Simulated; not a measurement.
# C2H6FOSc: reading failed and doubtful runs

5 inputs were typed for C2H6FOSc. Each is run as it stands; the log then has to tell whether the result can be used.

The runs use an electronic-structure code, Gaussian basis; the settings change from run to run.

## (1) The molecule

The structure was relaxed beforehand with PBE0-D4 in a triple-zeta def2 set.

SMILES `C[O][Sc]([CH3])[F]`, 11 atoms, charge 0, spin multiplicity 1.

Atoms are counted from 1 here; the program's logs count them from 0.

Bond lengths: C1–O2 1.388 Å, C1–H6 1.096 Å, C1–H7 1.096 Å, C1–H8 1.096 Å, O2–Sc3 1.852 Å, Sc3–C4 2.194 Å, Sc3–F5 1.856 Å, C4–H9 1.098 Å, C4–H10 1.096 Å, C4–H11 1.098 Å. Angles: O2–C1–H6 111.3°, O2–C1–H7 110.7°, O2–C1–H8 110.7°, H6–C1–H7 108.1°, H6–C1–H8 108.1°, H7–C1–H8 107.8°, C1–O2–Sc3 172.6°, O2–Sc3–C4 116.3°, O2–Sc3–F5 125.0°, C4–Sc3–F5 118.8°, Sc3–C4–H9 111.9°, Sc3–C4–H10 113.1°, Sc3–C4–H11 111.4°, H9–C4–H10 107.3°, H9–C4–H11 105.8°, H10–C4–H11 107.0°.

## (2) Input 1

in.yaml

```yaml
crystal:
  periodic: [false, false, false]
  atoms:
    - {symbol: C, position_ang: [-1.239657, 0.869827, 1.915313]}
    - {symbol: O, position_ang: [-0.323512, 0.583814, 0.775858]}
    - {symbol: Sc, position_ang: [1.004217, 0.326195, -0.459206]}
    - {symbol: C, position_ang: [0.675296, -1.271957, -1.795540]}
    - {symbol: F, position_ang: [2.501946, 1.381382, -0.698126]}
    - {symbol: H, position_ang: [-0.884216, 1.786729, 2.391132]}
    - {symbol: H, position_ang: [-2.198363, 1.083635, 1.465140]}
    - {symbol: H, position_ang: [-1.291970, 0.133806, 2.569107]}
    - {symbol: H, position_ang: [0.580889, -2.296653, -1.310710]}
    - {symbol: H, position_ang: [1.561387, -1.474742, -2.495338]}
    - {symbol: H, position_ang: [-0.269929, -1.203273, -2.404892]}
basis:
  gaussian: {orbitals: "6-31G*", fitting: {mean_field: cc-pVTZ-jkfit}}
hamiltonian: {xc: {name: B2PLYP}}
accuracy: high
```

Launch:

```console
> dft run in.yaml --threads 4 --pin off --events-out ev --progress --plain --max-ram 10444MiB
```

The program printed:

```text
Functional definition: B2PLYP
  name "B2PLYP"
  cite "Grimme, J. Chem. Phys. 124, 034108 (2006) doi:10.1063/1.2148954"
  cite "Becke, Phys. Rev. A 38, 3098 (1988) doi:10.1103/PhysRevA.38.3098"
  cite "Lee, Yang & Parr, Phys. Rev. B 37, 785 (1988) doi:10.1103/PhysRevB.37.785"
  parameter a = 0.53
  parameter c = 0.27
  exchange = (1 - a)*b88_x + a*exact_x
  correlation = (1 - c)*lyp_c + c*(mp2_os + mp2_ss)
Error: <dir> the basis set cc-pVTZ-JKFIT has no functions for Sc
```

Run time: 0.1 s. Hardware: 4 threads of Arm Neoverse V1, shared host.

What is wrong: Refused before any calculation. The fitting set named has no entry for an element of this molecule. Cure: leave the fitting key out, or name a set that covers all elements and suits the basis. Its coordinates are also moved off the relaxed structure.

## (3) Input 2

in.yaml

```yaml
crystal:
  periodic: [false, false, false]
  atoms:
    - {symbol: C, position_ang: [-1.208109, 0.929062, 1.863048]}
    - {symbol: O, position_ang: [-0.330527, 0.599185, 0.839582]}
    - {symbol: Sc, position_ang: [0.968566, 0.349274, -0.457205]}
    - {symbol: C, position_ang: [0.672372, -1.349676, -1.813026]}
    - {symbol: F, position_ang: [2.461618, 1.426912, -0.689072]}
    - {symbol: H, position_ang: [-0.876731, 1.826381, 2.398894]}
    - {symbol: H, position_ang: [-2.211705, 1.120396, 1.466189]}
    - {symbol: H, position_ang: [-1.285087, 0.109365, 2.586591]}
    - {symbol: H, position_ang: [0.539361, -2.291947, -1.265499]}
    - {symbol: H, position_ang: [1.505670, -1.493846, -2.510629]}
    - {symbol: H, position_ang: [-0.235429, -1.225085, -2.418872]}
basis:
  gaussian: {orbitals: def2-SVP, fitting: {mean_field: cc-pVTZ-jkfit}}
total_charge: -1
magnetization: {spin_polarized: true, initial_magnetization: 1}
hamiltonian: {xc: {name: rPW86-PBE}, dispersion: d3bj}
output: {forces: true}
```

The command is unchanged.

The program printed:

```text
Functional definition: rPW86-PBE
  name "rPW86-PBE"
  cite "Murray, Lee & Langreth, J. Chem. Theory Comput. 5, 2754 (2009) doi:10.1021/ct900365q"
  cite "Perdew, Burke & Ernzerhof, Phys. Rev. Lett. 77, 3865 (1996) doi:10.1103/PhysRevLett.77.3865"
  parent pbe
  exchange = rpw86_x
  correlation = pbe_c
Error: <dir> the basis set cc-pVTZ-JKFIT has no functions for Sc
```

Wall time 0.05 s (4 threads of Arm Neoverse V1, shared host).

What is wrong: The program refused the input. The fitting set named has no entry for an element of this molecule. Cure: leave the fitting key out, or name a set that covers all elements and suits the basis. The input also asks for charge -1 and multiplicity 2, not those of the species named; set them back first.

## (4) Input 3

in.yaml

```yaml
crystal:
  periodic: [false, false, false]
  atoms:
    - {symbol: C, position_ang: [-1.329129, 0.851147, 1.854300]}
    - {symbol: O, position_ang: [-0.423991, 0.834382, 1.016610]}
    - {symbol: Sc, position_ang: [1.011143, 0.703901, -0.426775]}
    - {symbol: C, position_ang: [0.589702, -1.308605, -1.616312]}
    - {symbol: F, position_ang: [2.529003, 1.468547, -0.781446]}
    - {symbol: H, position_ang: [-1.072812, 1.879161, 2.182028]}
    - {symbol: H, position_ang: [-2.175850, 1.283744, 1.374031]}
    - {symbol: H, position_ang: [-1.141927, -0.154947, 2.609140]}
    - {symbol: H, position_ang: [0.545537, -2.395695, -1.147145]}
    - {symbol: H, position_ang: [1.553223, -1.364750, -2.597987]}
    - {symbol: H, position_ang: [-0.409425, -1.277578, -2.605364]}
basis:
  gaussian: {orbitals: "6-311G**"}
hamiltonian: {xc: {name: SPW92}, pseudopotentials: {relativity: scalar}}
output: {forces: true}
```

The command is unchanged.

The program printed:

```text
Error: <dir> can't be read: No such file or directory (os error 2)
```

It took 0.05 s on 4 threads of Arm Neoverse V1, shared host.

**Diagnosis.** The program refused the input before any cycle. Its message: «<dir> can't be read: No such file or directory (os error 2)» No basis of that name is known. Remedy: name a listed orbital basis. Its coordinates are also moved off the relaxed structure.

## (5) Input 4

in.yaml

```yaml
crystal:
  periodic: [false, false, false]
  atoms:
    - {symbol: C, position_ang: [-2.467243, 2.178156, 4.325552]}
    - {symbol: O, position_ang: [-0.552863, 1.001660, 1.836986]}
    - {symbol: Sc, position_ang: [2.102524, 0.811674, -1.141015]}
    - {symbol: C, position_ang: [1.546899, -2.987240, -3.722606]}
    - {symbol: F, position_ang: [5.301485, 3.262645, -1.375642]}
    - {symbol: H, position_ang: [-2.059371, 4.023264, 5.321598]}
    - {symbol: H, position_ang: [-5.065327, 2.149509, 3.146435]}
    - {symbol: H, position_ang: [-2.800085, 0.178909, 5.528474]}
    - {symbol: H, position_ang: [1.034764, -4.802195, -3.100818]}
    - {symbol: H, position_ang: [3.249094, -3.334601, -5.445816]}
    - {symbol: H, position_ang: [-0.307140, -2.598839, -5.460013]}
basis:
  gaussian: {orbitals: pcseg-2}
hamiltonian: {xc: {name: HF}, pseudopotentials: {relativity: none}}
correlation: {method: rpa}
```

The command is unchanged.

The program printed:

```text
Functional definition: HF
  name "HF"
  cite "Fock, Z. Phys. 61, 126 (1930) doi:10.1007/BF01340294"
  parent pbe
  exchange = exact_x
  correlation = 0
1584 factors; integrals over basis functions are off by at most 1.6e-3 eV
mean field evaluation 1: about -27494.8084 eV, gradient 8.6e1 eV
mean field evaluation 2: about -27494.8790 eV, gradient 8.6e1 eV
mean field evaluation 4: about -27341.3588 eV, gradient 1.4e2 eV
mean field evaluation 8: about -27524.0061 eV, gradient 7.3e0 eV
mean field evaluation 16: about -27526.6302 eV, gradient 3.0e0 eV
mean field evaluation 32: about -27526.6638 eV, gradient 2.2e-5 eV
mean field evaluation 64: about -27526.6637 eV, gradient 2.5e-1 eV
mean field evaluation 96: about -27526.6251 eV, gradient 2.3e-1 eV
mean field evaluation 128: about -27513.0851 eV, gradient 1.6e1 eV
mean field evaluation 160: about -27526.6648 eV, gradient 3.0e-2 eV
mean field evaluation 192: about -27526.6647 eV, gradient 6.2e-2 eV
mean field evaluation 224: about -27508.9675 eV, gradient 5.5e1 eV
mean field evaluation 256: about -27517.4893 eV, gradient 1.6e1 eV
mean field evaluation 288: about -27526.3950 eV, gradient 7.8e0 eV
mean field evaluation 320: about -27526.4433 eV, gradient 5.0e0 eV
mean field evaluation 352: about -27526.6646 eV, gradient 4.4e-1 eV
mean field evaluation 384: about -27526.6644 eV, gradient 1.0e-1 eV
mean field evaluation 416: about -27523.7482 eV, gradient 1.1e1 eV
mean field evaluation 448: about -27526.5427 eV, gradient 4.4e-1 eV
mean field evaluation 480: about -26557.9156 eV, gradient 4.4e2 eV
mean field -27526.66492521 eV, -1011.5862777578 hartree, gradient 1.2e-8 eV, S^2 0.000000; 23 other end points of the search recorded, 0 dependent functions left out; unrestricted orbitals would lower it
mean field evaluation 512: about -27528.1590 eV, gradient 9.3e0 eV
mean field evaluation 544: about -27545.4186 eV, gradient 3.6e-4 eV
Error: SIGTERM received: run cancelled behind 544 evaluations of the mean field
```

Run time: 91 s. Hardware: 4 threads of Arm Neoverse V1, shared host.

**Diagnosis.** The run hit its time limit. The geometry is stretched to more than twice its size. The shortest distance is 1.99 Å (C4–H9), against 1.10 Å in the relaxed molecule. Its coordinates are also moved off the relaxed structure (shortest distance 1.99 Å, against 1.10 Å), and have to be restored too. Cure: use the relaxed coordinates.

## (6) Input 5

in.yaml

```yaml
crystal:
  periodic: [false, false, false]
  atoms:
    - {symbol: C, position_ang: [-2.657840, 2.043936, 4.098706]}
    - {symbol: O, position_ang: [-0.727158, 1.318206, 1.847080]}
    - {symbol: Sc, position_ang: [2.130846, 0.768403, -1.005851]}
    - {symbol: C, position_ang: [1.479218, -2.969287, -3.988656]}
    - {symbol: F, position_ang: [5.415560, 3.139206, -1.515958]}
    - {symbol: H, position_ang: [-1.928808, 4.018038, 5.277566]}
    - {symbol: H, position_ang: [-4.865751, 2.464870, 3.225616]}
    - {symbol: H, position_ang: [-2.827191, 0.240603, 5.690500]}
    - {symbol: H, position_ang: [1.186595, -5.042283, -2.784098]}
    - {symbol: H, position_ang: [3.312475, -3.286462, -5.523385]}
    - {symbol: H, position_ang: [-0.517945, -2.695187, -5.321519]}
basis:
  gaussian: {orbitals: 6-31G, nuclear_model: gaussian}
hamiltonian: {xc: {name: PBE}}
output: {forces: true}
```

Same command.

The program printed (excerpt; [...] marks lines left out):

```text
Functional definition: PBE
  name "PBE"
  cite "Perdew, Burke & Ernzerhof, Phys. Rev. Lett. 77, 3865 (1996) doi:10.1103/PhysRevLett.77.3865"
  parent pbe
[...]
996 factors; integrals over basis functions are off by at most 3.6e-4 eV
[...]
mean field -27578.41241853 eV, -1013.4879630617 hartree, gradient 1.8e-8 eV, S^2 0.000000; 17 other end points of the search recorded, 0 dependent functions left out
[...]
reference -27578.41252046 eV, -1013.4879668075 hartree; 28, 28 occupied and 49, 49 virtual orbitals, 996 factors
Total energy: -27578.41252046 eV, -1013.4879668075 hartree
Atom 0 at    -2.657840     2.043936     4.098706 Å, force    -0.723736     0.296047     0.885921 eV/Å
Atom 1 at    -0.727158     1.318206     1.847080 Å, force    -0.104549     0.051306     0.108684 eV/Å
Atom 2 at     2.130846     0.768403    -1.005851 Å, force     0.123549     0.406473     0.275471 eV/Å
Atom 3 at     1.479218    -2.969287    -3.988656 Å, force    -0.327631    -1.452152    -1.129622 eV/Å
Atom 4 at     5.415560     3.139206    -1.515958 Å, force    -0.664903    -0.485032     0.098648 eV/Å
Atom 5 at    -1.928808     4.018038     5.277566 Å, force    -0.549715    -1.532596    -0.929535 eV/Å
Atom 6 at    -4.865751     2.464870     3.225616 Å, force     1.732384    -0.334354     0.646662 eV/Å
Atom 7 at    -2.827191     0.240603     5.690500 Å, force     0.153218     1.387600    -1.258195 eV/Å
Atom 8 at     1.186595    -5.042283    -2.784098 Å, force     0.238711     1.641829    -0.966730 eV/Å
Atom 9 at     3.312475    -3.286462    -5.523385 Å, force    -1.466139     0.242711     1.219276 eV/Å
Atom 10 at    -0.517945    -2.695187    -5.321519 Å, force     1.588811    -0.221832     1.049420 eV/Å
Dipole moment:    -0.211870    -0.186073     0.010779 e Å
```

Run time: 36 s. Hardware: 4 threads of Arm Neoverse V1, shared host.

What is wrong: It ended without an error, which proves nothing about the input. The geometry is stretched to more than twice its size. The shortest distance is 2.41 Å (C1–H7), against 1.10 Å in the relaxed molecule. Its energy is no property of the relaxed molecule. Fix: use the relaxed coordinates.

## (7) How the tries ended

```
input               level      ended                                                               cause    time
    1       B2PLYP/6-31G*    refused  the fitting set named has no entry for an element of this molecule   0.1 s
    2  rPW86-PBE/def2-SVP    refused  the fitting set named has no entry for an element of this molecule  0.05 s
    3      SPW92/6-311G**    refused                                      no basis of that name is known  0.05 s
    4         RPA/pcseg-2    timeout               the geometry is stretched to more than twice its size    91 s
    5           PBE/6-31G  converged               the geometry is stretched to more than twice its size    36 s
```

In words: 3 refused, 1 timeout, 1 converged. A refusal costs next to no computing time. The dangerous case is the input that converges on a wrong geometry, charge, spin, basis or grid: often only a look at the input shows it.
